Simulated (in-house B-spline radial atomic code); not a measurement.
# Ba³⁴⁺: ionisation energy by several methods

Aim: the ionisation energy of Ba³⁴⁺ by several methods, each as the difference of two self-consistent energies (Ba³⁴⁺ and the next ion, [Ar] 3d3).

Method: scalar-relativistic (X2C), several functionals, spin-polarised; spherical all-electron atom at the radial basis limit. Code: in-house B-spline radial atomic code version 1.

## (1) What is computed

```
element       : barium (Z = 56)
charge        : +34
electrons     : 22
configuration : [Ar] 3d4
nucleus       : Fermi, rms radius 4.838 fm
```

Outer shells as boxes (Hund's rule):

[Ar] 3d4
```
[Ar] core
3d [↑ ][↑ ][↑ ][↑ ][  ]
```

Where spins are not typed, each open shell is filled with up spins first.

## (2) RPBE, a GGA

Settings, as recorded:

```ini
Z = 56
electrons = 22.0
configuration = [Ar] 3d4
hamiltonian = x2c
method = rpbe,pbe
spin_polarised = True
nucleus = fermi
rms_radius = 4.8378
mass_number = 138
atomic_mass = 137.905247059
speed_of_light = 137.035999084
```

Results of the run (chosen fields of its result record, rounded):

```text
{
  "status": "converged",
  "scf [iteration, energy, orbital gradient]": [
    [1, -7273.15685924, 5.66],
    [2, -7311.73806079, 0.642],
    [3, -7312.66694654, 0.264],
    [4, -7312.83007401, 0.109],
    [5, -7312.86327501, 0.0184],
    [6, -7312.86427073, 2.44e-05],
    [7, -7312.86427073, 1.24e-06],
    [8, -7312.86427073, 2.14e-08]
  ],
  "energy [hartree]": {"total": -7312.86427073, "kinetic": 7858.06611149, "nuclear": -16403.7886553, "coulomb": 1377.72164459, "xc": -144.863371514},
  "orbitals [hartree, bohr; first row names the columns]": [
    ["name", "occ", "eps", "<r>", "<r^2>", "<1/r>", "r_max"],
    ["1s up", 1.0, -1426.7091, 0.024937, 0.00085404, 64.127, 0.015658],
    ["1s down", 1.0, -1426.7061, 0.024937, 0.000854, 64.127, 0.015658],
    ["2s up", 1.0, -275.1315, 0.10854, 0.013943, 14.74, 0.092554],
    ["2s down", 1.0, -274.59005, 0.1084, 0.013906, 14.765, 0.092464],
    ["2p up", 3.0, -253.32032, 0.095233, 0.011063, 13.421, 0.074081],
    ["2p down", 3.0, -252.91521, 0.095069, 0.011024, 13.441, 0.073999],
    ["3s up", 1.0, -96.977095, 0.27456, 0.085987, 5.5997, 0.25689],
    ["3s down", 1.0, -96.390746, 0.27534, 0.08645, 5.5731, 0.25729],
    ["3p up", 3.0, -90.055396, 0.26878, 0.083491, 5.2145, 0.24898],
    ["3p down", 3.0, -89.441765, 0.26972, 0.084051, 5.1883, 0.24949],
    ["3d up", 4.0, -81.066925, 0.24047, 0.067132, 4.9442, 0.20068]
  ],
  "sum_r [bohr^k]": {"-1": 300.5037, "1": 3.96499, "2": 1.039405},
  "radius_at_0.001 [bohr]": 0.8302,
  "radius_enclosing [bohr]": {"0.5": 0.1595, "0.9": 0.3434, "0.99": 0.4937},
  "slater [hartree]": {
    "F0(3p up,3p up)": 3.3459,
    "F2(3p up,3p up)": 1.6777,
    "F0(3p up,3p down)": 3.3399,
    "F2(3p up,3p down)": 1.6758,
    "F0(3p up,3d up)": 3.4993,
    "F2(3p up,3d up)": 1.683,
    "G1(3p up,3d up)": 1.8119,
    "G3(3p up,3d up)": 1.2072,
    "F0(3p down,3p down)": 3.334,
    "F2(3p down,3p down)": 1.6738,
    "F0(3p down,3d up)": 3.4925,
    "F2(3p down,3d up)": 1.6799,
    "F0(3d up,3d up)": 3.7625,
    "F2(3d up,3d up)": 1.9338,
    "F4(3d up,3d up)": 1.2482
  },
  "ionisation_energy [hartree]": 82.7743954
}
```

It took 0.33 s on 1 thread, shared host.

The run also solves the next ion with the same method; the record keeps the difference, ionisation_energy. radius_at_0.001 is where the density falls to 0.001 electrons per bohr³.

Radial density 4πr²n(r) and radial functions P(r) = rR(r):

| r (bohr) | 4πr²n | 3p down | 3d up |
| --- | --- | --- | --- |
| 0.00162 | 7.475 | 0.0102 | 0.0000 |
| 0.00227 | 12.17 | 0.0177 | 0.0001 |
| 0.00318 | 19.28 | 0.0311 | 0.0003 |
| 0.00444 | 29.31 | 0.0542 | 0.0007 |
| 0.00622 | 42.45 | 0.0946 | 0.0019 |
| 0.00871 | 57.10 | 0.1629 | 0.0047 |
| 0.0122 | 69.44 | 0.2747 | 0.0116 |
| 0.0171 | 74.21 | 0.4479 | 0.0283 |
| 0.0239 | 69.51 | 0.6895 | 0.0664 |
| 0.0334 | 63.56 | 0.9788 | 0.1496 |
| 0.0468 | 71.06 | 1.2252 | 0.3199 |
| 0.0654 | 88.89 | 1.2269 | 0.6274 |
| 0.0916 | 85.97 | 0.7284 | 1.1063 |
| 0.128 | 57.45 | -0.3440 | 1.6750 |
| 0.179 | 49.53 | -1.5798 | 2.0802 |
| 0.251 | 53.98 | -2.1378 | 1.9707 |
| 0.351 | 27.35 | -1.5925 | 1.2924 |
| 0.492 | 4.199 | -0.6337 | 0.5081 |
| 0.689 | 0.1372 | -0.1145 | 0.0991 |
| 0.964 | 0.0005557 | -0.0071 | 0.0072 |

Clear maxima of the radial density (full grid of the record): 0.017, 0.077, 0.21 bohr.

## (3) BLYP, a GGA

Settings: those of step 2 with these lines changed.

```diff
@@ -4,3 +4,3 @@
 hamiltonian = x2c
-method = rpbe,pbe
+method = b88,lyp
 spin_polarised = True
```

Main fields:

```text
{
  "status": "converged",
  "iterations": 8,
  "energy [hartree]": {"total": -7313.1281894, "kinetic": 7858.24683234, "nuclear": -16404.0305662, "coulomb": 1377.78235487, "xc": -145.126810357},
  "orbitals [hartree, bohr; first row names the columns]": [
    ["name", "occ", "eps", "<r>"],
    ["1s up", 1.0, -1426.8347, 0.024939],
    ["1s down", 1.0, -1426.8292, 0.024938],
    ["2s up", 1.0, -275.143, 0.10855],
    ["2s down", 1.0, -274.609, 0.10842],
    ["2p up", 3.0, -253.36748, 0.095224],
    ["2p down", 3.0, -252.96138, 0.095074],
    ["3s up", 1.0, -96.951621, 0.27465],
    ["3s down", 1.0, -96.358188, 0.27537],
    ["3p up", 3.0, -90.04486, 0.26881],
    ["3p down", 3.0, -89.430254, 0.26967],
    ["3d up", 4.0, -81.064583, 0.24046]
  ],
  "sum_r [bohr^k]": {"-1": 300.5063, "1": 3.965041, "2": 1.039549},
  "ionisation_energy [hartree]": 82.7741127
}
```

Wall time 0.16 s (1 thread, shared host).

## (4) Hartree-Fock

Settings: those of step 3 with these lines changed.

```diff
@@ -4,3 +4,3 @@
 hamiltonian = x2c
-method = b88,lyp
+method = hf
 spin_polarised = True
```

Main fields:

```text
{
  "status": "converged",
  "iterations": 8,
  "energy [hartree]": {"total": -7311.36942624, "kinetic": 7856.16541392, "nuclear": -16401.8149745, "coulomb": 1375.78534391, "exact_exchange": -141.505209536},
  "orbitals [hartree, bohr; first row names the columns]": [
    ["name", "occ", "eps", "<r>"],
    ["1s up", 1.0, -1442.9367, 0.024932],
    ["1s down", 1.0, -1442.919, 0.024931],
    ["2s up", 1.0, -281.4663, 0.10839],
    ["2s down", 1.0, -280.50963, 0.10813],
    ["2p up", 3.0, -258.7263, 0.095228],
    ["2p down", 3.0, -257.78387, 0.094859],
    ["3s up", 1.0, -99.752572, 0.27406],
    ["3s down", 1.0, -98.645791, 0.27527],
    ["3p up", 3.0, -92.311606, 0.2686],
    ["3p down", 3.0, -90.919502, 0.27029],
    ["3d up", 4.0, -82.908876, 0.24059]
  ],
  "sum_r [bohr^k]": {"-1": 300.4584, "1": 3.965005, "2": 1.039191},
  "ionisation_energy [hartree]": 82.8228105
}
```

It took 0.24 s on 1 thread, shared host.

## (5) The ladder

| method | rung | total energy (hartree) | ΔSCF (eV) | −ε highest (eV) | ΔSCF less tabulated (eV) |
| --- | --- | --- | --- | --- | --- |
| RPBE | GGA | -7312.8643 | 2252.41 | 2205.94 (3d up) | -3.59 |
| BLYP | GGA | -7313.1282 | 2252.40 | 2205.88 (3d up) | -3.60 |
| Hartree-Fock | Hartree-Fock | -7311.3694 | 2253.72 | 2256.07 (3d up) | -2.28 |

Against the tabulated ionisation energy, 2256 ± 5 eV (tabulated theoretical; NIST Atomic Spectra Database), the best here is Hartree-Fock (-2.28 eV) and the worst BLYP (-3.60 eV, or 0.16 %). The table's own uncertainty is as large as these misses, so the order means little. All methods miss on the same side by much the same amount, which points to something that they share. Relativistic terms that these runs lack can be as large as the gaps between close methods, so the nearest may be so by luck. Spin-orbit coupling is left out. Open shells are averaged (over orientations, and over spins where the run is restricted), while tables refer to the lowest levels.

Members of this set that are not shown: 4 used exact exchange with fractional occupations of an open shell, which is unsound here.

Cost against accuracy (CPU time on one thread of a shared host; * marks runs that also wrote radial tables):

| method | CPU time | miss (eV) |
| --- | --- | --- |
| BLYP* | 0.16 s | -3.60 |
| Hartree-Fock | 0.24 s | -2.28 |
| RPBE* | 0.33 s | -3.59 |
